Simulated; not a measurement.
# AlRu: biaxial against axial strain

Aim: for AlRu, strain the cell in the xy plane and along z independently.

Method: DFT PBEsol, scalar-relativistic, plane waves, PAW.

## 1. The starting structure

Symmetry: Pm-3m, No. 221, cubic system. Conventional cell: a = 2.992 Å, b = 2.992 Å, c = 2.992 Å, α = 90.00°, β = 90.00°, γ = 90.00°. Al (site symmetry m-3m) is surrounded by 8 Ru at 2.59 Å. Ru (site symmetry m-3m) has 8 Al at 2.59 Å in its first shell of neighbours.

Coordinates:

```
Al Ru
1.0
     2.99160    0.00000    0.00000
     0.00000    2.99160    0.00000
     0.00000    0.00000    2.99160
Al Ru
1 1
Direct
  0.00000 0.00000 0.00000
  0.50000 0.50000 0.50000
```

No relaxation comes first: the listed cell is the starting point.

## 2. Zero of energy

Reference values: F = -6342.3096 eV; pressure -3.23 GPa; largest force 0.000 eV/Å; gap on the mesh none (metal). It was computed beforehand with the settings of the runs below.

## 3. The scan: biaxial against axial strain

The cell is strained by p along both x and y and by q along z, with fractional coordinates fixed.

## 4. At p = -0.030, q = -0.030

The input, input.yaml:

```yaml
crystal:
  lattice:
    - [2.901852, 0.0, 0.0]
    - [0.0, 2.901852, 0.0]
    - [0.0, 0.0, 2.901852]
  atoms:
    - { symbol: Al, position: [0.0, 0.0, 0.0] }
    - { symbol: Ru, position: [0.5, 0.5, 0.5] }
basis:
  ecutwfc: 420
kpoints:
  mp_grid: { grid: [16, 16, 16] }
hamiltonian:
  xc: pbesol
scf:
  occupations: { method: gaussian, width: 0.15 }
output:
  forces: true
  stress: true
  eigenvalues: true
```

The run is started by

```console
dft run input.yaml --threads 1 --pin off --max-ram 2560MiB --backend cpu --events-out ev --progress --plain --runs-dir out
```

The program printed, shortened:

```text
Warning: RAYON_NUM_THREADS=1 ignored (pool sized by the plan → 1); use --threads N
[...]
Pseudopotentials: kind: paw
Pseudopotential: Al, paw, valence charge 3, recommended cutoff 420 eV (normal), Al.paw
Pseudopotential: Ru, paw, valence charge 16, recommended cutoff 420 eV (normal), Ru.paw
Functional definition: PBEsol
[...]
Crystal: 2 atoms, lattice volume = 24.436 Å³
Basis set: ecut = 420 eV, 461 PW (Γ), exchange–correlation on 40×40×40 points (8 copies of the dense FFT grid, shifted against one another)
Bands: 14, of which v1, the nominal top of the filled ones, is band 10 counted from 1 (9 counted from 0)
Symmetry: 48 space group operations
Space group: Pm-3m (ITA 221), of the structure as read, at distance tolerance 2.9e-5 Å
[...]
SCF converged after 6 iterations
Free energy (F): -6342.202624 eV
[...]
E sigma→0 (E₀):  -6342.194120 eV
Entropy (-TS):   -0.017008 eV (-8.504 meV/atom)
Fermi energy:    17.869986 eV
[...]
--- Forces (eV/Å), atoms counted from 1 ---
  atom   1  Al    -0.00000000     0.00000000    -0.00000000
  atom   2  Ru     0.00000000     0.00000000     0.00000000
[...]
--- Stress (GPa, compression-positive) ---
       19.710021       0.000000       0.000000
        0.000000      19.710021       0.000000
        0.000000       0.000000      19.710021
  P = ⅓ Tr σ = 19.7100 GPa (197.100 kbar)
--- Band table (eV; the first three rows and the last of 165) ---
  k-point 0: bands = ["-53.9135", "-23.8762", "-23.8762", "-23.8762", "7.6356", "13.7263", "13.7263", "18.0684", "18.0684", "18.0684", "24.3729", "24.3729", "24.3729", "29.3489"]
[...]
```

Wall time 6.6 s (1 thread of Intel Xeon at 2.50GHz (Skylake/Cascade Lake), shared host); peak memory 0.35 GiB.

## 5. At p = -0.030, q = 0.000

input.yaml, as its differences from that of step 4:

```diff
@@ -4,3 +4,3 @@
     - [0.0, 2.901852, 0.0]
-    - [0.0, 0.0, 2.901852]
+    - [0.0, 0.0, 2.9916]
   atoms:
```

The run is started by

```console
dft run input.yaml --threads 1 --pin off --max-ram 2560MiB --backend cpu --events-out ev --progress --plain --runs-dir out
```

The program printed, shortened:

```text
[...]
SCF converged after 6 iterations
Free energy (F): -6342.265092 eV
[...]
E sigma→0 (E₀):  -6342.256355 eV
Entropy (-TS):   -0.017473 eV (-8.737 meV/atom)
Fermi energy:    17.235863 eV
[...]
--- Forces (eV/Å), atoms counted from 1 ---
  atom   1  Al    -0.00000000     0.00000000     0.00000000
  atom   2  Ru     0.00000000    -0.00000000     0.00000000
[...]
--- Stress (GPa, compression-positive) ---
       13.158018       0.000000       0.000000
        0.000000      13.158018       0.000000
        0.000000       0.000000       7.215905
  P = ⅓ Tr σ = 11.1773 GPa (111.773 kbar)
--- Band table (eV; the first three rows and the last of 405) ---
  k-point 0: bands = ["-54.5343", "-24.5274", "-24.4853", "-24.4853", "7.1792", "13.2618", "13.2808", "17.3596", "17.3596", "17.5649", "22.9473", "23.9032", "23.9032", "28.4449"]
[...]
```

Run time: 16 s. Hardware: 1 thread of Intel Xeon at 2.50GHz (Skylake/Cascade Lake), shared host; peak memory 0.42 GiB.

## 6. Point p = -0.030, q = 0.030

input.yaml, as its differences from that of step 5:

```diff
@@ -4,3 +4,3 @@
     - [0.0, 2.901852, 0.0]
-    - [0.0, 0.0, 2.9916]
+    - [0.0, 0.0, 3.081348]
   atoms:
```

The run is started by

```console
dft run input.yaml --threads 1 --pin off --max-ram 2560MiB --backend cpu --events-out ev --progress --plain --runs-dir out
```

The program printed, shortened:

```text
[...]
SCF converged after 6 iterations
Free energy (F): -6342.274395 eV
[...]
E sigma→0 (E₀):  -6342.265522 eV
Entropy (-TS):   -0.017747 eV (-8.873 meV/atom)
Fermi energy:    16.648169 eV
[...]
--- Forces (eV/Å), atoms counted from 1 ---
  atom   1  Al    -0.00000000     0.00000000     0.00000000
  atom   2  Ru     0.00000000    -0.00000000     0.00000000
[...]
--- Stress (GPa, compression-positive) ---
        7.534707       0.000000       0.000000
        0.000000       7.534707       0.000000
        0.000000       0.000000      -2.922460
  P = ⅓ Tr σ = 4.0490 GPa (40.490 kbar)
--- Band table (eV; the first three rows and the last of 405) ---
  k-point 0: bands = ["-55.1190", "-25.1336", "-25.0586", "-25.0586", "6.7499", "12.8150", "12.8566", "16.7097", "16.7097", "17.0850", "21.6329", "23.4601", "23.4601", "27.5987"]
[...]
```

It took 16 s on 1 thread of Intel Xeon at 2.50GHz (Skylake/Cascade Lake), shared host; peak memory 0.43 GiB.

## 7. p = 0.000, q = -0.030

input.yaml, as its differences from that of step 6:

```diff
@@ -2,5 +2,5 @@
   lattice:
-    - [2.901852, 0.0, 0.0]
-    - [0.0, 2.901852, 0.0]
-    - [0.0, 0.0, 3.081348]
+    - [2.9916, 0.0, 0.0]
+    - [0.0, 2.9916, 0.0]
+    - [0.0, 0.0, 2.901852]
   atoms:
```

The run is started by

```console
dft run input.yaml --threads 1 --pin off --max-ram 2560MiB --backend cpu --events-out ev --progress --plain --runs-dir out
```

The program printed, shortened:

```text
[...]
SCF converged after 6 iterations
Free energy (F): -6342.300045 eV
[...]
E sigma→0 (E₀):  -6342.290978 eV
Entropy (-TS):   -0.018134 eV (-9.067 meV/atom)
Fermi energy:    16.616320 eV
[...]
--- Forces (eV/Å), atoms counted from 1 ---
  atom   1  Al     0.00000000     0.00000000     0.00000000
  atom   2  Ru     0.00000000    -0.00000000     0.00000000
[...]
--- Stress (GPa, compression-positive) ---
        1.628681       0.000000       0.000000
        0.000000       1.628681       0.000000
        0.000000       0.000000       7.422510
  P = ⅓ Tr σ = 3.5600 GPa (35.600 kbar)
--- Band table (eV; the first three rows and the last of 405) ---
  k-point 0: bands = ["-55.1404", "-25.1215", "-25.1215", "-25.0813", "6.7407", "12.8241", "12.8330", "16.6597", "16.8683", "16.8683", "22.4920", "22.4920", "23.4538", "27.6184"]
[...]
```

Wall time 16 s (1 thread of Intel Xeon at 2.50GHz (Skylake/Cascade Lake), shared host); peak memory 0.42 GiB.

## 8. At p = 0.000, q = 0.030

input.yaml, as its differences from that of step 7:

```diff
@@ -4,3 +4,3 @@
     - [0.0, 2.9916, 0.0]
-    - [0.0, 0.0, 2.901852]
+    - [0.0, 0.0, 3.081348]
   atoms:
```

The run is started by

```console
dft run input.yaml --threads 1 --pin off --max-ram 2560MiB --backend cpu --events-out ev --progress --plain --runs-dir out
```

The program printed, shortened:

```text
[...]
SCF converged after 6 iterations
Free energy (F): -6342.271108 eV
[...]
E sigma→0 (E₀):  -6342.261238 eV
Entropy (-TS):   -0.019740 eV (-9.870 meV/atom)
Fermi energy:    15.444608 eV
[...]
--- Forces (eV/Å), atoms counted from 1 ---
  atom   1  Al     0.00000000    -0.00000000     0.00000000
  atom   2  Ru     0.00000000     0.00000000     0.00000000
[...]
--- Stress (GPa, compression-positive) ---
       -7.330106       0.000000       0.000000
        0.000000      -7.330106       0.000000
        0.000000       0.000000     -11.794345
  P = ⅓ Tr σ = -8.8182 GPa (-88.182 kbar)
--- Band table (eV; the first three rows and the last of 405) ---
  k-point 0: bands = ["-56.2863", "-26.2791", "-26.2478", "-26.2478", "5.9224", "11.9798", "11.9944", "15.5520", "15.5520", "15.7260", "20.7689", "21.6448", "21.6448", "26.1493"]
[...]
```

Run time: 21 s. Hardware: 1 thread of Intel Xeon at 2.50GHz (Skylake/Cascade Lake), shared host; peak memory 0.44 GiB.

## 9. Point p = 0.030, q = -0.030

input.yaml, as its differences from that of step 8:

```diff
@@ -2,5 +2,5 @@
   lattice:
-    - [2.9916, 0.0, 0.0]
-    - [0.0, 2.9916, 0.0]
-    - [0.0, 0.0, 3.081348]
+    - [3.081348, 0.0, 0.0]
+    - [0.0, 3.081348, 0.0]
+    - [0.0, 0.0, 2.901852]
   atoms:
```

The run is started by

```console
dft run input.yaml --threads 1 --pin off --max-ram 2560MiB --backend cpu --events-out ev --progress --plain --runs-dir out
```

The program printed, shortened:

```text
[...]
SCF converged after 6 iterations
Free energy (F): -6342.246656 eV
[...]
E sigma→0 (E₀):  -6342.237143 eV
Entropy (-TS):   -0.019025 eV (-9.513 meV/atom)
Fermi energy:    15.481320 eV
[...]
--- Forces (eV/Å), atoms counted from 1 ---
  atom   1  Al    -0.00000000    -0.00000000     0.00000000
  atom   2  Ru    -0.00000000    -0.00000000     0.00000000
[...]
--- Stress (GPa, compression-positive) ---
      -11.688814       0.000000       0.000000
        0.000000     -11.688814       0.000000
        0.000000       0.000000      -1.699347
  P = ⅓ Tr σ = -8.3590 GPa (-83.590 kbar)
--- Band table (eV; the first three rows and the last of 405) ---
  k-point 0: bands = ["-56.2681", "-26.2604", "-26.2604", "-26.1899", "5.9312", "11.9894", "11.9929", "15.3832", "15.7725", "15.7725", "20.7749", "20.7749", "22.6225", "25.9555"]
[...]
```

It took 15 s on 1 thread of Intel Xeon at 2.50GHz (Skylake/Cascade Lake), shared host; peak memory 0.43 GiB.

## 10. At p = 0.030, q = 0.000

input.yaml, as its differences from that of step 9:

```diff
@@ -4,3 +4,3 @@
     - [0.0, 3.081348, 0.0]
-    - [0.0, 0.0, 2.901852]
+    - [0.0, 0.0, 2.9916]
   atoms:
```

The run is started by

```console
dft run input.yaml --threads 1 --pin off --max-ram 2560MiB --backend cpu --events-out ev --progress --plain --runs-dir out
```

The program printed, shortened:

```text
Warning: RAYON_NUM_THREADS=1 ignored (pool sized by the plan → 1); use --threads N
[...]
[... 4 set-up lines as earlier in the session ...]
[...]
Crystal: 2 atoms, lattice volume = 28.404 Å³
[...]
  atom   2  Ru     0.00000000     0.00000000     0.00000000
[...]
--- Stress (GPa, compression-positive) ---
      -15.198494       0.000000       0.000000
        0.000000     -15.198494       0.000000
        0.000000       0.000000     -10.880730
  P = ⅓ Tr σ = -13.7592 GPa (-137.592 kbar)
--- Band table (eV; the first three rows and the last of 405) ---
  k-point 0: bands = ["-56.8283", "-26.8117", "-26.8117", "-26.7818", "5.5406", "11.5838", "11.5889", "14.9307", "15.1075", "15.1075", "20.3701", "20.3701", "21.2500", "25.3919"]
[...]
```

It took 17 s on 1 thread of Intel Xeon at 2.50GHz (Skylake/Cascade Lake), shared host; peak memory 0.43 GiB.

## 11. p = 0.030, q = 0.030

input.yaml, as its differences from that of step 10:

```diff
@@ -4,3 +4,3 @@
     - [0.0, 3.081348, 0.0]
-    - [0.0, 0.0, 2.9916]
+    - [0.0, 0.0, 3.081348]
   atoms:
```

The run is started by

```console
dft run input.yaml --threads 1 --pin off --max-ram 2560MiB --backend cpu --events-out ev --progress --plain --runs-dir out
```

The program printed, shortened:

```text
Warning: RAYON_NUM_THREADS=1 ignored (pool sized by the plan → 1); use --threads N
[...]
[... 4 set-up lines as earlier in the session ...]
[...]
Crystal: 2 atoms, lattice volume = 29.256 Å³
[...]
  atom   2  Ru     0.00000000     0.00000000     0.00000000
[...]
--- Stress (GPa, compression-positive) ---
      -18.116229      -0.000000       0.000000
        0.000000     -18.116229       0.000000
        0.000000       0.000000     -18.116229
  P = ⅓ Tr σ = -18.1162 GPa (-181.162 kbar)
--- Band table (eV; the first three rows and the last of 165) ---
  k-point 0: bands = ["-57.3563", "-27.3317", "-27.3317", "-27.3317", "5.1729", "11.1972", "11.1972", "14.4979", "14.4979", "14.4979", "19.9875", "19.9875", "19.9875", "24.7764"]
[...]
```

It took 7.1 s on 1 thread of Intel Xeon at 2.50GHz (Skylake/Cascade Lake), shared host; peak memory 0.36 GiB.

## 12. p = -0.030, q = -0.015

input.yaml, as its differences from that of step 11:

```diff
@@ -2,5 +2,5 @@
   lattice:
-    - [3.081348, 0.0, 0.0]
-    - [0.0, 3.081348, 0.0]
-    - [0.0, 0.0, 3.081348]
+    - [2.901852, 0.0, 0.0]
+    - [0.0, 2.901852, 0.0]
+    - [0.0, 0.0, 2.946726]
   atoms:
@@ -20 +20,5 @@
   eigenvalues: true
+  write_density: true
+  write_potential: true
+  elf: true
+  volumetric_format: npy
```

The run is started by

```console
dft run input.yaml --threads 1 --pin off --max-ram 2560MiB --backend cpu --events-out ev --progress --plain --runs-dir out
```

The program printed, shortened:

```text
[...]
SCF converged after 6 iterations
Free energy (F): -6342.241219 eV
[...]
E sigma→0 (E₀):  -6342.232587 eV
Entropy (-TS):   -0.017264 eV (-8.632 meV/atom)
Fermi energy:    17.546942 eV
[...]
--- Forces (eV/Å), atoms counted from 1 ---
  atom   1  Al    -0.00000000    -0.00000000     0.00000000
  atom   2  Ru     0.00000000    -0.00000000     0.00000000
[...]
--- Stress (GPa, compression-positive) ---
       16.308064       0.000000       0.000000
        0.000000      16.308064       0.000000
        0.000000       0.000000      13.134850
  P = ⅓ Tr σ = 15.2503 GPa (152.503 kbar)
--- Band table (eV; the first three rows and the last of 405) ---
  k-point 0: bands = ["-54.2287", "-24.2078", "-24.1855", "-24.1855", "7.4038", "13.4918", "13.5007", "17.7061", "17.7061", "17.8134", "23.6454", "24.1345", "24.1345", "28.8894"]
[...]
```

Run time: 19 s. Hardware: 1 thread of Intel Xeon at 2.50GHz (Skylake/Cascade Lake), shared host; peak memory 0.42 GiB.

Density in a lattice plane of the grid's cell (edges 2.90 and 2.95 Å, at 0.000 of the third edge), which holds Al.

Ten even steps from ' ' (0.06 e/Å³) to '@' (0.32 e/Å³):
```
        ..--++**####**********####**++--..      
      ..::==++**######******######**++==::..    
......::==++**######################**++==::....
::----==++####%%%%%%##########%%%%%%####++==----
==++++**####%%%%%%%%%%%%%%%%%%%%%%%%%%####**++++
******####%%%%%%%%%%%%%%%%%%%%%%%%%%%%%%####****
****######%%%%%%%%@@@@@@@@@@@@@@%%%%%%%%######**
****########%%%%@@@@@@@@@@@@@@@@@@%%%%########**
******######%%%%@@@@@@@@@@@@@@@@@@%%%%######****
********####%%%%@@@@@@@@@@@@@@@@@@%%%%####******
******######%%%%@@@@@@@@@@@@@@@@@@%%%%######****
****########%%%%@@@@@@@@@@@@@@@@@@%%%%########**
****######%%%%%%%%@@@@@@@@@@@@@@%%%%%%%%######**
******####%%%%%%%%%%%%%%%%%%%%%%%%%%%%%%####****
==++++**####%%%%%%%%%%%%%%%%%%%%%%%%%%####**++++
::----==++####%%%%%%##########%%%%%%####++==----
......::==++**######################**++==::....
      ..::==++**######******######**++==::..    
        ..--++**####**********####**++--..      
        ..--==**********************==--..      
```
Columns run along the first of these edges and rows up along the second, over one cell in 24 and 20 even steps from the bottom left corner. Atoms in the plane (fractional): Al at (0.00, 0.00).

ELF in the same plane.

Ten even steps from ' ' (0.02) to '@' (0.48):
```
....      ..==**%%%%@@%%%%%%@@%%%%**==..      ..
        ..--++##@@@@@@%%%%%%@@@@@@##++--..      
      ..--++##@@@@@@@@%%%%%%@@@@@@@@##++--..    
  ..::--++%%@@@@@@@@@@%%%%%%@@@@@@@@@@%%++--::..
====++**%%@@@@@@@@@@%%%%%%%%%%@@@@@@@@@@%%**++==
**####%%@@@@@@@@@@%%%%%%##%%%%%%@@@@@@@@@@%%####
%%%%%%@@@@@@@@@@%%%%##########%%%%@@@@@@@@@@%%%%
%%%%%%@@@@@@%%%%%%##############%%%%%%@@@@@@%%%%
%%%%%%%%%%%%%%%%##################%%%%%%%%%%%%%%
%%%%%%%%%%%%%%######################%%%%%%%%%%%%
%%%%%%%%%%%%%%%%##################%%%%%%%%%%%%%%
%%%%%%@@@@@@%%%%%%##############%%%%%%@@@@@@%%%%
%%%%%%@@@@@@@@@@%%%%##########%%%%@@@@@@@@@@%%%%
**####%%@@@@@@@@@@%%%%%%##%%%%%%@@@@@@@@@@%%####
====++**%%@@@@@@@@@@%%%%%%%%%%@@@@@@@@@@%%**++==
  ..::--++%%@@@@@@@@@@%%%%%%@@@@@@@@@@%%++--::..
      ..--++##@@@@@@@@%%%%%%@@@@@@@@##++--..    
        ..--++##@@@@@@%%%%%%@@@@@@##++--..      
....      ..==**%%%%@@%%%%%%@@%%%%**==..      ..
::....    ..--**%%%%@@%%%%%%@@%%%%**--..    ....
```
Columns run along the first of these edges and rows up along the second, over one cell in 24 and 20 even steps from the bottom left corner. Atoms in the plane (fractional): Al at (0.00, 0.00).

Both are smooth fields of the valence electrons: close to the nuclei they are not physical.

Maxima of ELF outside the ion cores: 0.50 in the shell around Al, 1.1 Å from Al; 0.50 beside Al, off the lines to its neighbours, 1.1 Å from Al; 0.49 on the Al–Ru line, 1.0 Å from Al.

## 13. p = -0.030, q = 0.015

input.yaml, as its differences from that of step 12:

```diff
@@ -4,3 +4,3 @@
     - [0.0, 2.901852, 0.0]
-    - [0.0, 0.0, 2.946726]
+    - [0.0, 0.0, 3.036474]
   atoms:
@@ -20,5 +20 @@
   eigenvalues: true
-  write_density: true
-  write_potential: true
-  elf: true
-  volumetric_format: npy
```

The run is started by

```console
dft run input.yaml --threads 1 --pin off --max-ram 2560MiB --backend cpu --events-out ev --progress --plain --runs-dir out
```

The program printed, shortened:

```text
[...]
SCF converged after 6 iterations
Free energy (F): -6342.275715 eV
[...]
E sigma→0 (E₀):  -6342.266890 eV
Entropy (-TS):   -0.017651 eV (-8.825 meV/atom)
Fermi energy:    16.936448 eV
[...]
--- Forces (eV/Å), atoms counted from 1 ---
  atom   1  Al    -0.00000000     0.00000000     0.00000000
  atom   2  Ru     0.00000000    -0.00000000    -0.00000000
[...]
--- Stress (GPa, compression-positive) ---
       10.238031      -0.000000      -0.000000
       -0.000000      10.238031      -0.000000
       -0.000000      -0.000000       1.886528
  P = ⅓ Tr σ = 7.4542 GPa (74.542 kbar)
--- Band table (eV; the first three rows and the last of 405) ---
  k-point 0: bands = ["-54.8310", "-24.8357", "-24.7761", "-24.7761", "6.9614", "13.0362", "13.0662", "17.0278", "17.0278", "17.3221", "22.2771", "23.6785", "23.6785", "28.0148"]
[...]
```

It took 15 s on 1 thread of Intel Xeon at 2.50GHz (Skylake/Cascade Lake), shared host; peak memory 0.42 GiB.

[end of part 1 of 3]
